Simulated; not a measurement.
# Te: stress in a strained cell, part 2 of 2

Aim: deform Te (zz strain of +1 %) and compute stress, forces and field gradients with LAPW, PAW and all-electron datasets made for the crystal.

DFT PBE; a database cell (COD). «Crystal datasets» are all-electron PAW datasets made for this crystal. Earlier steps stand in the parts before.

**5. Datasets made for this crystal**

input.yaml

```yaml
crystal:
  lattice:
    - [4.2341, -2.3712, 0.0]
    - [4.2341, 2.3712, 0.0]
    - [-0.13045, 0.0, 3.9969235]
  atoms:
    - { symbol: Te, position: [0.676, 0.676, 0.675] }
    - { symbol: Te, position: [0.324, 0.324, 0.325] }
    - { symbol: Te, position: [0.0, 0.0, 0.0] }
kpoints:
  mp_grid: { grid: [8, 8, 8] }
scf:
  occupations: { method: fermi_dirac, width: 0.05 }
hamiltonian:
  xc: pbe
  pseudopotentials: { kind: all_electron, datasets: crystal }
output:
  forces: true
  stress: true
  eigenvalues: true
  efg: { contact_densities: true }
```

Launch:

```bash
$ dft run input.yaml --threads 1 --pin off --max-ram 4096MiB --backend cpu --events-out ev --progress --plain --runs-dir out
```

Standard output:

```text
hamiltonian.pseudopotentials.datasets: crystal makes datasets for this crystal and solves the spheres of its atoms anew in each pass: cutoff 160.0 eV, the density's 800.0 eV; for an error of 0.50 meV an atom under PBE, 1.5 meV for the cell; an energy difference from a run of another recipe may be off by several times the error for the cell, under r2SCAN by more, where some 0.1 meV an atom stays at smaller errors; Te in spheres of 1.376 Å, 6 of its electrons in bands, 10 on its site; only band paths and densities of states list, in semicore columns, the levels of the semicore shells that are solved separately: 4d of Te
Te: output.efg is read without spin–orbit coupling, which moves field gradients at and beside such atoms by some per cent and up to a factor of two; PAW files take it under magnetization.noncollinear and magnetization.spin_orbit
Engine: dft
Pseudopotentials: kind: all_electron
Pseudopotential: Te, paw, valence charge 16, recommended cutoff 160 eV (normal), Koelling and Harmon's equation, gaussian nucleus
Functional definition: PBE
  parameter kappa = 0.804
  parameter beta = 0.06672455060314922
  exchange = pbe_x(kappa = kappa, mu = beta*pi^2/3)
  correlation = pbe_c(beta = beta)
Crystal: 3 atoms, lattice volume = 80.257 Å³
Basis set: ecut = 160 eV, 365 PW (Γ), exchange–correlation on 48×48×40 points (8 copies of the dense FFT grid, shifted against one another)
Bands: 13, of which v1, the nominal top of the filled ones, is band 9 counted from 1 (8 counted from 0)
Symmetry: 4 space group operations
Space group: C2/m (ITA 12), of the structure as read, at distance tolerance 4.3e-5 Å
k-points: 150 of 512
Non-local potential: Te, projectors of the file, l = 0: 1, l = 1: 1
PAW form: soft (Blöchl's): semilocal exchange-correlation on the pseudo side does not see the compensation charge
PAW one-centre angular grid: Te, 110 points (default); XC on its mesh's 1857 points in the sphere
Initial density: superposition of atomic densities (neutral atoms: chi_scale 0, normalization atom)
Initial wavefunctions: pseudopotential atomic-orbital guess
Functional: x = pbe(κ = 0.804, μ = 0.2195149727645171), c = pbe(β = 0.06672455060314922)
iter 1 solved again at ethr=4.93e-4 eV; its pass at ethr=1.00e-1 eV (dr2=8.87e-2 eV) is discarded
SCF iter   1: F=—  HF=-554652.451746 eV  |F-HF|=—  |Δ(HF+E_count)|=         —  Δρ=1.14e-2  dr2=6.58e-2  ethr=4.93e-4  ⟨swp⟩=6.7  Hψ=14237  notcnv=0
preconditioner: auto → none  [metal: Δε(μ)=0.016 eV  Ē_g=8.485 eV  σ=0.050 eV  W_gap=0.08  n_scr=8 (ndim 8)  ℏωp=17.6 eV  f_vac=0.000  D(μ)=1.78/eV (n_scr^D=8)  sad-step TF]
SCF iter   2: F=—  HF=-554652.452324 eV  |F-HF|=—  |Δ(HF+E_count)|=   5.78e-4  Δρ=6.88e-3  dr2=2.47e-2  ethr=3.65e-4  ⟨swp⟩=2.4  Hψ=5006  notcnv=0  defer=33
iter 3 solved again at ethr=1.68e-6 eV; its pass at ethr=1.37e-4 eV (dr2=3.03e-4 eV) is discarded
SCF iter   3: F=—  HF=-554652.452461 eV  |F-HF|=—  |Δ(HF+E_count)|=   1.38e-4  Δρ=6.56e-4  dr2=2.61e-4  ethr=1.68e-6  ⟨swp⟩=3.1  Hψ=8985  notcnv=0  defer=14
eigensolver tolerance schedule: the retry pair's looser diagonalisation over-reported the residual by 0.16 of it (diagonalisation noise at 0.16 of the residual, at the tolerance the schedule requests for it); recorded, not acted on — ethr = c·dr2/N_el stays at c = 1.0e-1
SCF iter   4: F=—  HF=-554652.452374 eV  |F-HF|=—  |Δ(HF+E_count)|=   8.72e-5  Δρ=2.94e-4  dr2=1.15e-4  ethr=1.45e-6  ⟨swp⟩=3.0  Hψ=3797  notcnv=0  defer=5
SCF iter   5: F=—  HF=-554652.452440 eV  |F-HF|=—  |Δ(HF+E_count)|=   6.54e-5  Δρ=4.13e-4  dr2=4.11e-4  ethr=6.38e-7  ⟨swp⟩=3.0  Hψ=4749  notcnv=0  defer=2  recentre
SCF iter   6: F=—  HF=-554652.452326 eV  |F-HF|=—  |Δ(HF+E_count)|=   1.14e-4  Δρ=1.86e-5  dr2=2.36e-7  ethr=6.38e-7  ⟨swp⟩=3.0  Hψ=4455  notcnv=0
SCF iter   7: F=—  HF=-554652.452326 eV  |F-HF|=—  |Δ(HF+E_count)|=   3.50e-7  Δρ=9.39e-6  dr2=1.39e-7  ethr=1.31e-9  ⟨swp⟩=3.4  Hψ=4857  notcnv=0
SCF iter   8: F=-554652.452326 eV  HF=-554652.452326 eV  |F-HF|=7.57e-9  |Δ(HF+E_count)|=   4.80e-8  Δρ=2.70e-6  dr2=8.51e-9  ethr=7.75e-10  ⟨swp⟩=3.0  Hψ=4384  notcnv=0
SCF 1 converged in 8 iterations: F = -554652.452329 eV  dr2 = 8.51e-9
  Residual-converged pass: ⟨swp⟩=3.1  Hψ=3975  notcnv=0  max |occ|·‖R‖ = 6.4e-6 eV (tolerance 6.5e-6 eV)  dr2=8.88e-9  dr2_onsite=4.30e-9  max |Δocc| = 2.3e-9
SCF converged after 8 iterations
Free energy (F): -554652.452329 eV
Harris-Foulkes:  -554652.452329 eV  (|F-HF|=7.57e-9)
Internal energy: -554652.437939 eV  (E = F + TS)
E sigma→0 (E₀):  -554652.445134 eV
Entropy (-TS):   -0.014390 eV (-4.797 meV/atom)
Past the cutoff: the bands carry plane waves up to 1.75 times it, of which those up to 1.5 times it add -0.000108 eV an atom, each by itself; the spheres take 0.000090 eV an atom off the energy for waves past 1.75 times it
By the cutoff:   a pressure is off by up to 0.005 GPa (1.2 times the spheres' own share and the shells' term, over an atom's volume, and 0.004 GPa: a bound that held against runs at twice the plane waves)
Past the cutoffs: a stress includes 0.0020 GPa for waves and charges beyond them, in addition to the slope of what the spheres take
In the spheres:  the bands' charges fall short by 6.6e-7 e at most (sound up to 1e-3), those of shells solved beside the bands by 3.2e-7 e (sound up to 5e-4)
Fermi energy:    14.999483 eV
--- Per-component energies (eV) ---
  The terms above E_closure are by the made datasets' own strengths, without shells solved beside the bands.
--- Forces (eV/Å), atoms counted from 1 ---
  atom   1  Te    -0.43517371    -0.00000000    -0.20954018
  atom   2  Te     0.43517371     0.00000000     0.20954018
  atom   3  Te     0.00000000     0.00000000     0.00000000
  max |Σ_I F_I| component: 2.78e-17 eV/Å
--- Stress (GPa, compression-positive) ---
        8.515225       0.000000       0.932662
        0.000000       8.583907       0.000000
        0.932662       0.000000       9.223939
  P = ⅓ Tr σ = 8.7744 GPa (87.744 kbar)
  It holds what live shells' own plane waves past their cutoff add
--- PAW observables at the nuclei: V_zz in 10²¹ V/m², potentials from the cell's mean, atoms counted from 1 ---
  atom   1  Te V_zz =   -28.373839   η = 0.1937   by run symmetry: allowed
            electrostatic potential = -8651.216558 V   contact ρ = 1468629.383091 e/Å³
  atom   2  Te V_zz =   -28.373839   η = 0.1937   by run symmetry: allowed
            electrostatic potential = -8651.216558 V   contact ρ = 1468629.383091 e/Å³
  atom   3  Te V_zz =   -32.134064   η = 0.6516   by run symmetry: allowed
            electrostatic potential = -8651.179744 V   contact ρ = 1468631.817234 e/Å³
--- Band table (eV; the first three rows and the last of 150) ---
  k-point 0: bands = ["0.2408", "5.4002", "5.4485", "10.3402", "10.6160", "11.1214", "11.1415", "12.7764", "13.0831", "16.4819", "17.8664", "18.2069", "20.7144"]
  k-point 1: bands = ["0.3649", "4.7621", "5.9578", "10.3928", "10.6984", "11.2665", "11.2712", "12.0604", "13.7702", "15.8690", "17.1687", "17.5076", "19.8859"]
  k-point 2: bands = ["0.7317", "3.9406", "6.4071", "10.5284", "10.9058", "11.5624", "11.6683", "11.7879", "13.8650", "14.6205", "15.8291", "16.1641", "19.0830"]
  k-point 149: bands = ["2.9567", "3.4464", "3.7743", "8.1244", "11.0054", "11.0433", "11.1245", "11.2908", "16.5670", "16.6887", "17.2333", "17.6719", "21.8071"]
  guard bands above this table: 0 of the run's 13 bands, where the rule asks 2: the bands that hold charge and the lowest empty level above them stay in the table. A level can be missing at the table's top as with no guard band: raise scf.n_extra_bands
```

It took 10 s on 1 thread of Intel Xeon 6975P-C (Granite Rapids), shared host; peak memory 0.59 GiB.

In short: pressure 8.77 GPa; no gap; largest force 0.483 eV/Å; Vzz Te1 -28.37 (η = 0.19), Te3 -32.1 (η = 0.65) (10²¹ V/m²).

**6. Stress and forces compared**

Stress (GPa, compression positive):

```
          method    xx    yy    zz    yz    xz    xy
            LAPW  8.52  8.59  9.23  0.00  0.93  0.00
             PAW  8.50  8.57  9.22  0.00  0.93  0.00
crystal datasets  8.52  8.58  9.22  0.00  0.93  0.00
```

Forces (eV/Å):

```
atom  LAPW x  LAPW y  LAPW z   PAW x  PAW y   PAW z  crystal datasets x  crystal datasets y  crystal datasets z
 Te1  -0.435   0.000  -0.209  -0.436  0.000  -0.209              -0.435               0.000              -0.210
 Te2   0.435   0.000   0.209   0.436  0.000   0.209               0.435               0.000               0.210
 Te3   0.000   0.000   0.000   0.000  0.000   0.000               0.000               0.000               0.000
```

| method | pressure (GPa) | largest force (eV/Å) | Vzz Te1 (10²¹ V/m²) | Vzz Te3 (10²¹ V/m²) | SCF cycles, all passes |
| --- | --- | --- | --- | --- | --- |
| LAPW | 8.78 | 0.483 | – | – | 9 |
| PAW | 8.76 | 0.484 | -28.56 | -32.35 | 7 |
| crystal datasets | 8.77 | 0.483 | -28.37 | -32.13 | 8 |

**7. Summary of results**

What follows sums up all 2 parts.

```
                                 quantity                                           value
                                 pressure  LAPW 8.78, PAW 8.76, crystal datasets 8.77 GPa
largest shear or deviatoric stress (LAPW)                                        0.93 GPa
```

In words: The largest part of the stress beyond the pressure is 0.93 GPa in size, in the xz component; the atoms are carried along and not relaxed. No run of the undeformed cell stands beside it, so the pressure holds what the given cell had before the change. PAW: stress within 0.02 GPa of LAPW, forces within 1 meV/Å. Crystal datasets: stress within 0.01 GPa of LAPW, forces within 1 meV/Å. Spin-orbit coupling is left out, though the cell holds Te; in elements this heavy it can shift bands and gaps by tenths of an eV.
